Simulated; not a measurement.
# Bi2Te3: relaxing cell and atoms

Aim: for Bi2Te3, 2 runs in a chain (relaxing cell and atoms).

Method: DFT PBE+D3(BJ), scalar-relativistic, plane waves, PAW.

**1. The starting structure**

The structure is trigonal, space group R-3m (No. 166). The conventional cell has a = 4.254 Å, b = 4.254 Å, c = 29.582 Å, α = 90.00°, β = 90.00°, γ = 120.00°. Bi (site symmetry 3m) is surrounded by 6 Te at 2.98 to 3.15 Å. Te (site symmetry -3m) has 6 Bi at 3.15 Å as nearest neighbours. Te (site symmetry 3m) has 3 Bi at 2.98 Å as nearest neighbours.

Structure file:

```
Bi Te
1.0
     2.12721    1.22815    9.86070
    -2.12721    1.22815    9.86070
     0.00000   -2.45629    9.86070
Bi Te
2 3
Direct
  0.40000 0.40000 0.40000
  0.60000 0.60000 0.60000
  0.00000 0.00000 0.00000
  0.20950 0.20950 0.20950
  0.79050 0.79050 0.79050
```

The structure rests on an entry of the Crystallography Open Database; cell or positions may have been set otherwise for this series.

**2. Cell and atoms relaxed at 8 GPa**

The input, input.yaml:

```yaml
crystal:
  lattice:
    - [2.12721, 1.2281452661, 9.8606966667]
    - [-2.12721, 1.2281452661, 9.8606966667]
    - [0.0, -2.4562905323, 9.8606966667]
  atoms:
    - { symbol: Bi, position: [0.4, 0.4, 0.4] }
    - { symbol: Bi, position: [0.6, 0.6, 0.6] }
    - { symbol: Te, position: [0.0, 0.0, 0.0] }
    - { symbol: Te, position: [0.2095, 0.2095, 0.2095] }
    - { symbol: Te, position: [0.7905, 0.7905, 0.7905] }
scf:
  occupations: { method: gaussian, width: 0.05 }
output:
  forces: true
  stress: true
  eigenvalues: true
  write_density: true
  write_potential: true
  elf: true
  volumetric_format: npy
hamiltonian:
  xc: pbe
  dispersion: d3bj
basis:
  ecutwfc: 420
kpoints:
  mp_grid: { grid: [8, 8, 8] }
relax:
  f_tol: 0.003
  max_steps: 60
  cell: { stress_tol: 0.03, p_target: 8 }
```

Run with:

```bash
$ dft run input.yaml --threads 4 --pin off --max-ram 10240MiB --backend cpu --events-out ev --progress --plain --runs-dir out
```

The program printed:

```text
Warning: RAYON_NUM_THREADS=4 ignored (pool sized by the plan → 4); use --threads N
basis.fft_grid_basis auto: the FFT boxes are laid along the combinations [[1, -1, 0], [0, 1, 0], [0, -1, 1]] of the cell's own vectors, 4.254, 10.162 and 4.254 Å long. The dense box has 30×72×30 points. Along the cell's own vectors, as sized, it would have 72×72×72, 5.76 times as many. Of the 12 symmetry operations that the crystal satisfies within crystal.symmetry.tolerance (time reversal apart; of a slab, those that keep its plane) the dense box along the cell's own vectors carries 12, and the one as laid loses 8 of those. basis.fft_grid_basis: typed keeps the cell's own vectors: state it where this run's energies or levels are differenced outside the engine with another run's, or held beside a run that keeps those vectors. Those combinations have planes normal to reciprocal vector 3, as the cell's own vectors have. Each planar average written beside output.write_density, output.write_potential has a row for each plane of the box: 30. The volumetric files lie along those combinations, not along the cell's own vectors: a cube or XSF file states them, and fields.json those of NumPy files.
Engine: dft, x86_64-unknown-linux-gnu
Pseudopotentials: kind: paw
Pseudopotential: Bi, paw, valence charge 15, recommended cutoff 420 eV (normal), Bi.paw
Pseudopotential: Te, paw, valence charge 16, recommended cutoff 420 eV (normal), Te.paw
Functional definition: PBE
  parameter kappa = 0.804
  parameter beta = 0.06672455060314922
  exchange = pbe_x(kappa = kappa, mu = beta*pi^2/3)
  correlation = pbe_c(beta = beta)
Crystal: 5 atoms, lattice volume = 154.568 Å³
Basis set: ecut = 420 eV, 3009 PW (Γ), FFT grids on a1−a2, a2, −a2+a3, exchange–correlation on 60×144×60 points (8 copies of the dense FFT grid, shifted against one another)
Bands: 47, of which v1, the nominal top of the filled ones, is band 39 counted from 1 (38 counted from 0)
Symmetry: 12 space group operations
Space group: R-3m (ITA 166), of the structure as read, at distance tolerance 5.4e-5 Å
k-points: 65 of 512
Non-local potential: Bi, projectors of the file, l = 0: 2, l = 1: 2, l = 2: 2, l = 3: 2
Non-local potential: Te, projectors of the file, l = 0: 2, l = 1: 2, l = 2: 2, l = 3: 2
PAW form: soft (Blöchl's): semilocal exchange-correlation on the pseudo side does not see the compensation charge
PAW one-centre angular grid: Bi, 590 points (default); XC on 64 Gauss nodes
PAW one-centre angular grid: Te, 590 points (default); XC on 64 Gauss nodes
Initial density: superposition of atomic densities (neutral atoms: chi_scale 0, normalization atom), corrected by the library's trained network
Initial wavefunctions: pseudopotential atomic-orbital guess
Functional: x = pbe(κ = 0.804, μ = 0.2195149727645171), c = pbe(β = 0.06672455060314922)
SCF iter   1: F=—  HF=-45736.134903 eV  |F-HF|=—  |Δ(HF+E_count)|=         —  Δρ=1.10e-3  dr2=4.07e-3  ethr=1.77e-3  ⟨swp⟩=9.6  Hψ=13597  notcnv=0  defer=13
preconditioner: auto → Resta (q_TF=auto, 2.434 Å⁻¹)  ε∞=4.2  [insulator: Δε(μ)=0.239 eV  Ē_g=8.836 eV  σ=0.050 eV  W_gap=1.00  n_scr=42 (ndim 8)  ℏωp=15.8 eV  f_vac=0.008  D(μ)=0.00/eV (n_scr^D=0)  ε∞_Penn≈4.2]
SCF iter   2: F=—  HF=-45736.131960 eV  |F-HF|=—  |Δ(HF+E_count)|=   2.94e-3  Δρ=6.24e-4  dr2=4.88e-4  ethr=5.22e-6  ⟨swp⟩=2.6  Hψ=6276  notcnv=0  defer=44
SCF iter   3: F=—  HF=-45736.132048 eV  |F-HF|=—  |Δ(HF+E_count)|=   8.86e-5  Δρ=2.98e-4  dr2=1.09e-4  ethr=6.26e-7  ⟨swp⟩=2.0  Hψ=4816  notcnv=0  defer=44
SCF iter   4: F=—  HF=-45736.132138 eV  |F-HF|=—  |Δ(HF+E_count)|=   9.02e-5  Δρ=6.58e-5  dr2=7.04e-6  ethr=1.40e-7  ⟨swp⟩=2.0  Hψ=4817  notcnv=0  defer=44
SCF iter   5: F=—  HF=-45736.132140 eV  |F-HF|=—  |Δ(HF+E_count)|=   2.05e-6  Δρ=1.77e-5  dr2=4.53e-7  ethr=9.02e-9  ⟨swp⟩=2.1  Hψ=4068  notcnv=0  defer=44
SCF iter   6: F=-45736.132141 eV  HF=-45736.132141 eV  |F-HF|=2.36e-8  |Δ(HF+E_count)|=   1.49e-7  Δρ=5.76e-6  dr2=5.48e-8  ethr=1.28e-10  ⟨swp⟩=15.9  Hψ=27676  notcnv=0
SCF 1 converged in 6 iterations: F = -45736.132141 eV  dr2 = 5.48e-8
relax step   1: F+E_penalty+E_count = -45736.13214059 eV  Δ(F+E_penalty+E_count) = +0.000e0 eV  max|allowed force component| = 5.919e-1 eV/Å  Δτ_max = 0.0000 Å  P = +5.448 GPa  Ω = 154.568 Å³  (6 SCF iters, dr2 threshold 1.00e-7 eV, accepted)
Crystal: 5 atoms, lattice volume = 139.894 Å³
Basis set: ecut = 420 eV, 2727 PW (Γ), FFT grids on a1−a2, a2, −a2+a3, exchange–correlation on 60×144×60 points (8 copies of the dense FFT grid, shifted against one another)
Initial density: handed on by an earlier stage of this run
Initial wavefunctions: those handed on with the density
iter 1 solved again at ethr=8.26e-5 eV; its pass at ethr=3.10e-3 eV (dr2=6.44e-2 eV) is discarded
SCF iter   1: F=—  HF=-45735.466581 eV  |F-HF|=—  |Δ(HF+E_count)|=         —  Δρ=5.12e-3  dr2=6.43e-2  ethr=8.26e-5  ⟨swp⟩=2.2  Hψ=16821  notcnv=0
preconditioner: auto → Resta (q_TF=auto, 2.475 Å⁻¹)  ε∞=4.3  [insulator: Δε(μ)=0.090 eV  Ē_g=9.152 eV  σ=0.050 eV  W_gap=0.52  n_scr=36 (ndim 8)  ℏωp=16.6 eV  f_vac=0.000  D(μ)=0.72/eV (n_scr^D=2)  ε∞_Penn≈4.3]
SCF iter   2: F=—  HF=-45735.457891 eV  |F-HF|=—  |Δ(HF+E_count)|=   8.69e-3  Δρ=2.74e-3  dr2=1.36e-2  ethr=8.25e-5  ⟨swp⟩=2.0  Hψ=3552  notcnv=0
preconditioner: auto → Kerker (q_TF=auto, 2.475 Å⁻¹)  [metal: Δε(μ)=0.041 eV  Ē_g=9.156 eV  σ=0.050 eV  W_gap=0.42  n_scr=36 (ndim 8)  ℏωp=16.6 eV  f_vac=0.000  D(μ)=0.63/eV (n_scr^D=2)]
SCF iter   3: F=—  HF=-45735.456817 eV  |F-HF|=—  |Δ(HF+E_count)|=   1.07e-3  Δρ=7.26e-4  dr2=1.95e-3  ethr=1.75e-5  ⟨swp⟩=2.4  Hψ=4501  notcnv=0
SCF iter   4: F=—  HF=-45735.456774 eV  |F-HF|=—  |Δ(HF+E_count)|=   4.30e-5  Δρ=2.10e-4  dr2=3.13e-4  ethr=2.50e-6  ⟨swp⟩=1.6  Hψ=3271  notcnv=0
SCF iter   5: F=—  HF=-45735.456754 eV  |F-HF|=—  |Δ(HF+E_count)|=   2.02e-5  Δρ=6.86e-5  dr2=2.35e-5  ethr=4.02e-7  ⟨swp⟩=2.1  Hψ=3630  notcnv=0
SCF iter   6: F=—  HF=-45735.456754 eV  |F-HF|=—  |Δ(HF+E_count)|=   4.43e-7  Δρ=3.03e-5  dr2=4.83e-6  ethr=3.01e-8  ⟨swp⟩=2.3  Hψ=5132  notcnv=0
SCF iter   7: F=-45735.456753 eV  HF=-45735.456753 eV  |F-HF|=1.11e-7  |Δ(HF+E_count)|=   2.64e-7  Δρ=1.08e-5  dr2=4.11e-7  ethr=6.41e-10  ⟨swp⟩=11.0  Hψ=26568  notcnv=0
SCF 2 converged in 7 iterations: F = -45735.456753 eV  dr2 = 4.11e-7
relax step   2: F+E_penalty+E_count = -45735.45675319 eV  Δ(F+E_penalty+E_count) = +6.754e-1 eV  max|allowed force component| = 3.366e-1 eV/Å  Δτ_max = 0.1948 Å  P = +11.641 GPa  Ω = 139.894 Å³  energy of the carried Pulay correction = +3.105e-3 eV  (7 SCF iters, dr2 threshold 5.00e-7 eV, accepted)
Crystal: 5 atoms, lattice volume = 147.540 Å³
Basis set: ecut = 420 eV, 2841 PW (Γ), FFT grids on a1−a2, a2, −a2+a3, exchange–correlation on 60×144×60 points (8 copies of the dense FFT grid, shifted against one another)
iter 1 solved again at ethr=2.35e-5 eV; its pass at ethr=3.10e-3 eV (dr2=1.83e-2 eV) is discarded
SCF iter   1: F=—  HF=-45735.929967 eV  |F-HF|=—  |Δ(HF+E_count)|=         —  Δρ=2.30e-3  dr2=1.77e-2  ethr=2.35e-5  ⟨swp⟩=2.2  Hψ=16983  notcnv=0
preconditioner: auto → Resta (q_TF=auto, 2.453 Å⁻¹)  ε∞=4.3  [insulator: Δε(μ)=0.096 eV  Ē_g=8.965 eV  σ=0.050 eV  W_gap=0.81  n_scr=42 (ndim 8)  ℏωp=16.2 eV  f_vac=0.004  D(μ)=0.06/eV (n_scr^D=0)  ε∞_Penn≈4.3]
SCF iter   2: F=—  HF=-45735.927697 eV  |F-HF|=—  |Δ(HF+E_count)|=   2.27e-3  Δρ=1.30e-3  dr2=4.08e-3  ethr=2.27e-5  ⟨swp⟩=1.2  Hψ=3070  notcnv=0
SCF iter   3: F=—  HF=-45735.927262 eV  |F-HF|=—  |Δ(HF+E_count)|=   4.35e-4  Δρ=2.79e-4  dr2=1.53e-4  ethr=5.23e-6  ⟨swp⟩=2.0  Hψ=3620  notcnv=0
SCF iter   4: F=—  HF=-45735.927313 eV  |F-HF|=—  |Δ(HF+E_count)|=   5.17e-5  Δρ=6.56e-5  dr2=9.10e-6  ethr=1.96e-7  ⟨swp⟩=2.6  Hψ=5172  notcnv=0
SCF iter   5: F=—  HF=-45735.927319 eV  |F-HF|=—  |Δ(HF+E_count)|=   5.79e-6  Δρ=1.75e-5  dr2=7.84e-7  ethr=1.17e-8  ⟨swp⟩=2.6  Hψ=5444  notcnv=0
SCF iter   6: F=-45735.927320 eV  HF=-45735.927320 eV  |F-HF|=1.15e-8  |Δ(HF+E_count)|=   6.43e-7  Δρ=4.22e-6  dr2=4.56e-8  ethr=6.41e-10  ⟨swp⟩=12.7  Hψ=25979  notcnv=0
SCF 3 converged in 6 iterations: F = -45735.927320 eV  dr2 = 4.56e-8
relax step   3: F+E_penalty+E_count = -45735.92731991 eV  Δ(F+E_penalty+E_count) = -4.706e-1 eV  max|allowed force component| = 7.860e-2 eV/Å  Δτ_max = 0.0766 Å  P = +7.617 GPa  Ω = 147.540 Å³  energy of the carried Pulay correction = +1.449e-3 eV  (6 SCF iters, dr2 threshold 5.00e-7 eV, accepted)
[... 12 lines left out ...]
relax step   4: F+E_penalty+E_count = -45735.89265755 eV  Δ(F+E_penalty+E_count) = +3.466e-2 eV  max|allowed force component| = 2.242e-2 eV/Å  Δτ_max = 0.0159 Å  P = +7.965 GPa  Ω = 146.773 Å³  energy of the carried Pulay correction = +1.612e-3 eV  (6 SCF iters, dr2 threshold 5.00e-7 eV, accepted)
[... 13 lines left out ...]
relax step   5: F+E_penalty+E_count = -45735.89089156 eV  Δ(F+E_penalty+E_count) = +1.766e-3 eV  max|allowed force component| = 1.345e-2 eV/Å  Δτ_max = 0.0052 Å  P = +7.953 GPa  Ω = 146.734 Å³  energy of the carried Pulay correction = +1.620e-3 eV  (6 SCF iters, dr2 threshold 3.14e-8 eV, accepted)
[... 12 lines left out ...]
relax step   6: F+E_penalty+E_count = -45735.88855034 eV  Δ(F+E_penalty+E_count) = +2.341e-3 eV  max|allowed force component| = 9.769e-4 eV/Å  Δτ_max = 0.0011 Å  P = +8.002 GPa  Ω = 146.687 Å³  energy of the carried Pulay correction = +1.630e-3 eV  (6 SCF iters, accepted)
Initial wavefunctions: pseudopotential atomic-orbital guess (no wavefunctions were taken with the density)
iter 1 solved again at ethr=3.16e-7 eV; its pass at ethr=3.10e-3 eV (dr2=2.46e-4 eV) is discarded
SCF iter   1: F=—  HF=-45735.886868 eV  |F-HF|=—  |Δ(HF+E_count)|=         —  Δρ=6.24e-5  dr2=9.77e-7  ethr=3.16e-7  ⟨swp⟩=3.9  Hψ=21863  notcnv=0
preconditioner: auto → Resta (q_TF=auto, 2.456 Å⁻¹)  ε∞=4.3  [insulator: Δε(μ)=0.116 eV  Ē_g=8.983 eV  σ=0.050 eV  W_gap=0.89  n_scr=42 (ndim 8)  ℏωp=16.2 eV  f_vac=0.003  D(μ)=0.04/eV (n_scr^D=0)  ε∞_Penn≈4.3]
SCF iter   2: F=—  HF=-45735.886867 eV  |F-HF|=—  |Δ(HF+E_count)|=   7.45e-7  Δρ=3.19e-5  dr2=2.45e-7  ethr=1.25e-9  ⟨swp⟩=2.6  Hψ=5684  notcnv=0
SCF iter   3: F=—  HF=-45735.886868 eV  |F-HF|=—  |Δ(HF+E_count)|=   3.31e-7  Δρ=4.32e-6  dr2=9.65e-9  ethr=3.14e-10  ⟨swp⟩=2.0  Hψ=5590  notcnv=0
SCF iter   4: F=—  HF=-45735.886868 eV  |F-HF|=—  |Δ(HF+E_count)|=   3.50e-9  Δρ=7.17e-7  dr2=3.82e-10  ethr=1.24e-11  ⟨swp⟩=2.0  Hψ=5591  notcnv=0
iter 5 did not close the SCF: its close was put off for the readings that it lacked (scf_convergence_deferred on its scf_iter line)
SCF iter   5: F=-45735.886868 eV  HF=-45735.886868 eV  |F-HF|=0.00e0  |Δ(HF+E_count)|=  4.80e-10  Δρ=6.87e-8  dr2=4.36e-12  ethr=1.00e-12  ⟨swp⟩=2.0  Hψ=5590  notcnv=0
SCF iter   6: F=-45735.886868 eV  HF=-45735.886868 eV  |F-HF|=1.46e-11  |Δ(HF+E_count)|=    0.00e0  Δρ=2.09e-8  dr2=5.04e-13  ethr=1.00e-12  ⟨swp⟩=5.7  Hψ=15525  notcnv=0
SCF 7 converged in 6 iterations: F = -45735.886868 eV  dr2 = 5.04e-13
relax step   7: F+E_penalty+E_count = -45735.88686775 eV  Δ(F+E_penalty+E_count) = +1.683e-3 eV  max|allowed force component| = 9.460e-4 eV/Å  Δτ_max = 0.0000 Å  P = +8.002 GPa  Ω = 146.687 Å³  stress off target by 4.14e-3 GPa  SCF on the basis re-selected at this cell (its energy is not comparable with the rows above)  (6 SCF iters)
basis re-selected at this cell: Δ(F+E_penalty+E_count) = +1.683e-3 eV, ΔP = +0.001 GPa vs the last step (what re-selecting the basis moved, of the pressure what is left beyond the Pulay correction that the steps carried, after the strain that the cell walked since its last selection, with what the two solves' SCF thresholds leave and, on support functions, any second-order correction that the steps lacked; it is no measure of the basis error at this ecutwfc). This SCF's stress stands 4.14e-3 GPa from its target on what of the cell is left free (relax.cell.stress_tol is 3.00e-2 GPa) and its largest allowed force component is 9.46e-4 eV/Å (relax.f_tol is 3.00e-3 eV/Å): within both
SCF converged after 6 iterations
Free energy (F): -45735.886868 eV
Harris-Foulkes:  -45735.886868 eV  (|F-HF|=1.46e-11)
Internal energy: -45735.886819 eV  (E = F + TS)
E sigma→0 (E₀):  -45735.886843 eV
Entropy (-TS):   -0.000049 eV (-0.010 meV/atom)
Fermi energy:    12.014472 eV
--- Per-component energies (eV) ---
  E_band       = -830.422133
  E_kinetic    = 1154.761873
  E_local      = -6188.641965  (includes V_loc(G=0)·N_el)
  E_nonlocal   = 192.026464
  E_hartree    = 3165.269009
  E_xc         = -681.599416
  E_vxc        = -608.852652  (∫ρ·V_xc dr)
  E_paw        = -35312.115166  (= ΣΔE_a)
  E_vpaw       = -1710.252439  (= ΣTr[D̂ρ^β])
  E_aug_tail   = -0.001443  (compensation charges beyond the density's cutoff)
  E_ewald      = -8062.989359
  E_disp       = -2.596816  (pairwise vdW)
  E_smearing   = -0.000049  (= −TS)
  E_closure    = -0.000000  (closes the sum)
  Σ components = -45735.886868   (vs F -45735.886868, Δ=0.00e0)
--- Forces (eV/Å), atoms counted from 1 ---
  atom   1  Bi     0.00000000     0.00000000    -0.00094605
  atom   2  Bi     0.00000000    -0.00000000     0.00094605
  atom   3  Te     0.00000000    -0.00000000    -0.00000000
  atom   4  Te     0.00000000     0.00000000    -0.00058560
  atom   5  Te     0.00000000    -0.00000000     0.00058560
  max |Σ_I F_I| component: 2.31e-18 eV/Å
--- Stress (GPa, compression-positive) ---
        8.001674       0.000000      -0.000000
        0.000000       8.001674       0.000000
       -0.000000       0.000000       8.004144
  P = ⅓ Tr σ = 8.0025 GPa (80.025 kbar)
--- Band table (eV; the first three rows and the last of 65) ---
  k-point 0: bands = ["-25.3604", "-25.3604", "-25.3527", "-25.3422", "-25.3379", "-25.3379", "-25.3240", "-25.3240", "-25.3236", "-25.3236", "-25.2046", "-25.1987", "-25.1987", "-25.1623", "-25.1623", "-11.6132", "-11.6132", "-11.6097", "-11.6097", "-11.5973", "-11.5949", "-11.5892", "-11.5892", "-11.5870", "-11.5870", "-2.6410", "-1.5692", "-0.7231", "2.7575", "3.0121", "9.1664", "9.4118", "9.6393", "9.6393", "9.7809", "9.7809", "10.7957", "10.7957", "11.9660", "12.1743", "12.1743", "12.2101", "14.0198", "14.0553", "14.0553", "16.1399", "16.5207"]
  k-point 1: bands = ["-25.3605", "-25.3599", "-25.3519", "-25.3426", "-25.3380", "-25.3373", "-25.3247", "-25.3244", "-25.3236", "-25.3231", "-25.2044", "-25.1988", "-25.1988", "-25.1623", "-25.1620", "-11.6161", "-11.6122", "-11.6110", "-11.6075", "-11.5955", "-11.5933", "-11.5901", "-11.5884", "-11.5880", "-11.5860", "-2.4786", "-1.4377", "-0.5786", "2.5699", "3.0026", "8.1364", "8.3493", "9.0543", "9.2087", "10.0438", "10.2214", "10.2670", "10.7513", "10.9966", "13.0715", "13.1635", "13.2968", "13.7782", "13.8494", "14.3678", "15.6574", "16.2967"]
  k-point 2: bands = ["-25.3606", "-25.3583", "-25.3499", "-25.3439", "-25.3382", "-25.3357", "-25.3264", "-25.3251", "-25.3236", "-25.3223", "-25.2040", "-25.1991", "-25.1988", "-25.1623", "-25.1612", "-11.6238", "-11.6190", "-11.6076", "-11.6035", "-11.5958", "-11.5923", "-11.5885", "-11.5850", "-11.5842", "-11.5823", "-1.9982", "-1.0731", "-0.1662", "1.9752", "2.7955", "7.1231", "7.3847", "7.7249", "8.4983", "9.1186", "9.3358", "10.5816", "10.8422", "11.1206", "12.8246", "13.0926", "13.2123", "14.4823", "14.5128", "14.9591", "16.1254", "17.0429"]
  k-point 64: bands = ["-25.3604", "-25.3604", "-25.3527", "-25.3422", "-25.3379", "-25.3379", "-25.3240", "-25.3240", "-25.3236", "-25.3236", "-25.2046", "-25.1987", "-25.1987", "-25.1623", "-25.1623", "-11.6133", "-11.6133", "-11.6097", "-11.6097", "-11.5970", "-11.5952", "-11.5893", "-11.5893", "-11.5870", "-11.5870", "-2.3559", "-2.2240", "0.2698", "1.1509", "4.2809", "8.1312", "9.5334", "9.5334", "10.2264", "10.2264", "10.2515", "10.2515", "10.3491", "11.3024", "12.9632", "12.9632", "13.0207", "13.3047", "13.3047", "13.6730", "15.7860", "17.0150"]
--- Relaxed structure (6 steps of the walk, 6 accepted, 1 SCFs on fresh bases) ---
  F+E_penalty+E_count = -45735.88686775 eV   max|allowed force component| = 9.460e-4 eV/Å   (the final SCF, on the basis selected at the relaxed cell)
  cell:  # Å, volume = 146.6867 Å³
    - [2.0906030125475827, 1.207010212046613, 9.68851225585517]
    - [-2.0906030125475827, 1.207010212046613, 9.68851225585517]
    - [4.878973858828885e-34, -2.414020424142355, 9.68851225584905]
  atoms:
    - { symbol: Bi, position: [0.4012534134101552, 0.4012534134101552, 0.4012534134101553] }
    - { symbol: Bi, position: [0.5987465865898446, 0.5987465865898446, 0.5987465865898447] }
    - { symbol: Te, position: [2.492242695903215e-20, 2.4922426959032405e-20, 2.4922426955698843e-20] }
    - { symbol: Te, position: [0.204826701424177, 0.204826701424177, 0.20482670142417703] }
    - { symbol: Te, position: [0.7951732985758229, 0.7951732985758229, 0.7951732985758231] }
```

Wall time 52 s (4 threads of Intel Xeon at 2.70GHz, shared host); peak memory 0.79 GiB.

The steps of the relaxation:

```
step  E - E(step 1) (eV/cell)  largest force component (eV/Å)  pressure (GPa)  volume (Å³)
   1                   0.0000                          0.5919            5.45       154.57
   2                   0.6754                          0.3366           11.64       139.89
   3                   0.2048                          0.0786            7.62       147.54
   4                   0.2395                          0.0224            7.97       146.77
   5                   0.2412                          0.0135            7.95       146.73
   6                   0.2436                          0.0010            8.00       146.69
   7                   0.2453                          0.0009            8.00       146.69
```

Step 1 is the start. Step 7 repeats the geometry before it on a plane-wave basis chosen anew for that cell, so its energy need not be comparable with the rows above.

Lengths and angles in the start's conventional setting:

«Before» is this run's own start.

|  | before | after | change |
| --- | --- | --- | --- |
| a (Å) | 4.254 | 4.181 | -1.7 % |
| b (Å) | 4.254 | 4.181 | -1.7 % |
| c (Å) | 29.582 | 29.066 | -1.7 % |
| volume (Å³/atom) | 30.91 | 29.34 | -5.1 % |
| shortest distance (Å) | 2.982 | 2.988 | +0.2 % |
| space group (0.01 Å) | R-3m | R-3m | same |

The run keeps the 12 symmetry operations of the start, so it could not have lowered the symmetry.

Axes a, b and c in the maps are those of this run's conventional cell (a, b, c = 4.181, 4.181, 29.066 Å).

Density in a lattice plane of the grid's cell (edges 4.18 and 29.07 Å, at 0.000 of the third edge), which holds Bi and Te.

Values in e/Å³, 12 rows by 6 columns:
```
 0.03  0.06  0.19  0.33  0.18  0.06
 0.45  0.27  0.12  0.10  0.12  0.27
 0.26  0.21  0.19  0.23  0.19  0.21
 0.05  0.08  0.21  0.34  0.21  0.08
 5.43  1.60  0.19  0.10  0.19  1.59
 0.02  0.04  0.12  0.19  0.12  0.04
 5.43  1.59  0.19  0.10  0.19  1.60
 0.05  0.08  0.21  0.34  0.21  0.08
 0.26  0.21  0.19  0.23  0.19  0.21
 0.45  0.27  0.12  0.10  0.12  0.27
 0.03  0.06  0.18  0.33  0.19  0.06
17.55  2.58  0.22  0.07  0.22  2.58
```
Columns run along the first of these edges and rows up along the second, over one cell in 6 and 12 even steps from the bottom left corner. Atoms in the plane (fractional): Bi at (0.00, 0.40), Bi at (0.00, 0.60), Te at (0.00, 0.00), Te at (0.00, 0.20), Te at (0.00, 0.80).

ELF in the same plane.

Values, 12 rows by 6 columns:
```
0.03 0.09 0.31 0.38 0.31 0.09
0.61 0.55 0.21 0.29 0.21 0.55
0.50 0.48 0.32 0.33 0.32 0.48
0.06 0.17 0.60 0.63 0.60 0.17
0.15 0.42 0.31 0.25 0.31 0.42
0.02 0.05 0.19 0.29 0.19 0.05
0.15 0.42 0.31 0.25 0.31 0.42
0.06 0.17 0.60 0.63 0.60 0.17
0.50 0.48 0.32 0.33 0.32 0.48
0.61 0.55 0.21 0.29 0.21 0.55
0.03 0.09 0.31 0.38 0.31 0.09
0.34 0.33 0.58 0.08 0.58 0.33
```
Columns run along the first of these edges and rows up along the second, over one cell in 6 and 12 even steps from the bottom left corner. Atoms in the plane (fractional): Bi at (0.00, 0.40), Bi at (0.00, 0.60), Te at (0.00, 0.00), Te at (0.00, 0.20), Te at (0.00, 0.80).

Both are smooth fields of the valence electrons: close to the nuclei they are not physical.

Outside the cores ELF peaks at 0.65 beside Te, off the lines to its neighbours, 1.3 Å from Te; 0.65 on the Te–Bi line, 1.3 Å from Te.

(Continued in part 2 of 2.)
